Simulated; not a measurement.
# LiHF2 (R-3m): scan of one input key

A script is to give a scan of one input key; the system is LiHF2 (R-3m).

All numbers are computed with an electronic-structure code, driven from Python. Level of theory: DFT PBEsol, plane waves, PAW.

## (1) The structure

It takes space group R-3m (No. 166, trigonal). The conventional cell has a = 2.934 Å, b = 2.934 Å, c = 13.100 Å, α = 90.00°, β = 90.00°, γ = 120.00°. Around Li (site symmetry -3m) lie 6 F at 1.99 Å. Around H (site symmetry -3m) lie 2 F at 1.14 Å. Around F (site symmetry 3m) lie 1 H at 1.14 Å.

No structure file is read: the coordinates are typed or built in the script.

## (2) The code

Input file edit_lihf2.py:

```python
"""Editing single keys of the input for LiHF2."""

import logging
import sys

import dft as az

logging.basicConfig(stream=sys.stdout, format="[%(levelname)s] %(message)s")
logger = logging.getLogger("dft_job")
logger.setLevel(logging.INFO)

crystal = (
    az.Lattice.from_parameters(4.683733, 4.683733, 4.683733, alpha=36.50535, beta=36.50535, gamma=36.50535)
    .atom("Li", (0.0, 0.0, 0.0))
    .atom("H", (0.5, 0.5, 0.5))
    .atom("F", (0.413302, 0.413302, 0.413302))
    .atom("F", (0.586698, 0.586698, 0.586698))
)

model = (
    crystal.calculation()
    .functional("PBEsol")
    .pseudopotentials("paw")
    .basis(510)  # plane waves up to this kinetic energy
    .kpoints(8, 8, 8)  # sampling of the Brillouin zone
    .occupations("Marzari-Vanderbilt")
    .band_table()  # levels at the mesh points
)
typed = model.input()
rows = []
for value in [1, 2, 3]:
    edited = typed.set(az.key.basis.xc_grid, value)
    data = az.Session.from_dict(edited).plan().execute().report
    rows.append((value, data["free_energy_ev"], data["n_iterations"], len(data["eigenvalues_ev"][0]) if "eigenvalues_ev" in data else 0))
logger.info("       xc grid            F eV      iterations    bands listed")
for row in rows:
    logger.info(f"{str(row[0]):>14s}  {row[1]:14.5f}  {row[2]:14d}  {row[3]:14d}")
```

## (3) The calls as engine input

The package turns the script's settings into the engine's input (first run):

```yaml
crystal:
  lattice:
    a: 4.683733
    b: 4.683733
    c: 4.683733
    alpha: 36.50535
    beta: 36.50535
    gamma: 36.50535
  atoms:
    - { symbol: Li, position: [0.0, 0.0, 0.0] }
    - { symbol: H, position: [0.5, 0.5, 0.5] }
    - { symbol: F, position: [0.413302, 0.413302, 0.413302] }
    - { symbol: F, position: [0.586698, 0.586698, 0.586698] }
basis:
  ecutwfc: 510.0
  xc_grid: 1
kpoints:
  mp_grid:
    grid: [8, 8, 8]
hamiltonian:
  xc: pbesol
  pseudopotentials:
    kind: paw
scf:
  occupations:
    method: cold
output:
  eigenvalues: true
```

## (4) Launch

Started as:

```
> python edit_lihf2.py
```

The log of the run:

```text
[INFO]        xc grid            F eV      iterations    bands listed
[INFO]              1     -1823.35953               5              13
[INFO]              2     -1823.35952               5              13
[INFO]              3     -1823.35952               5              13
```

Run time: 5.5 s. Hardware: 1 thread of Intel Xeon Platinum 8488C (Sapphire Rapids), shared host; peak memory 0.41 GiB.

## (5) What changed from run to run

The engine's inputs for the other runs:

Run 2, against run 1:

```diff
@@ -16 +16 @@
-  xc_grid: 1
+  xc_grid: 2
```

Run 3, against run 1:

```diff
@@ -16 +16 @@
-  xc_grid: 1
+  xc_grid: 3
```

## (6) Run by run

The 3 runs, in the order started:

```
run  basis.xc_grid  energy from run 3 (meV/atom)  gap on the mesh (eV)  SCF cycles  CPU time (s)
  1              1                          0.00                  8.30           5           1.6
  2              2                          0.00                  8.30           5           1.5
  3              3                          0.00                  8.30           5           1.6
```

## (7) Summary of results

```
                              quantity           value
                         runs compared               3
       last run but one, from the last  +0.00 meV/atom
within 5 meV/atom of the last run from               1
```

From basis.xc_grid 1 on, the energy stays within 1 meV/atom of the last run. This cell is a computed structure, which may not be the phase found in nature.
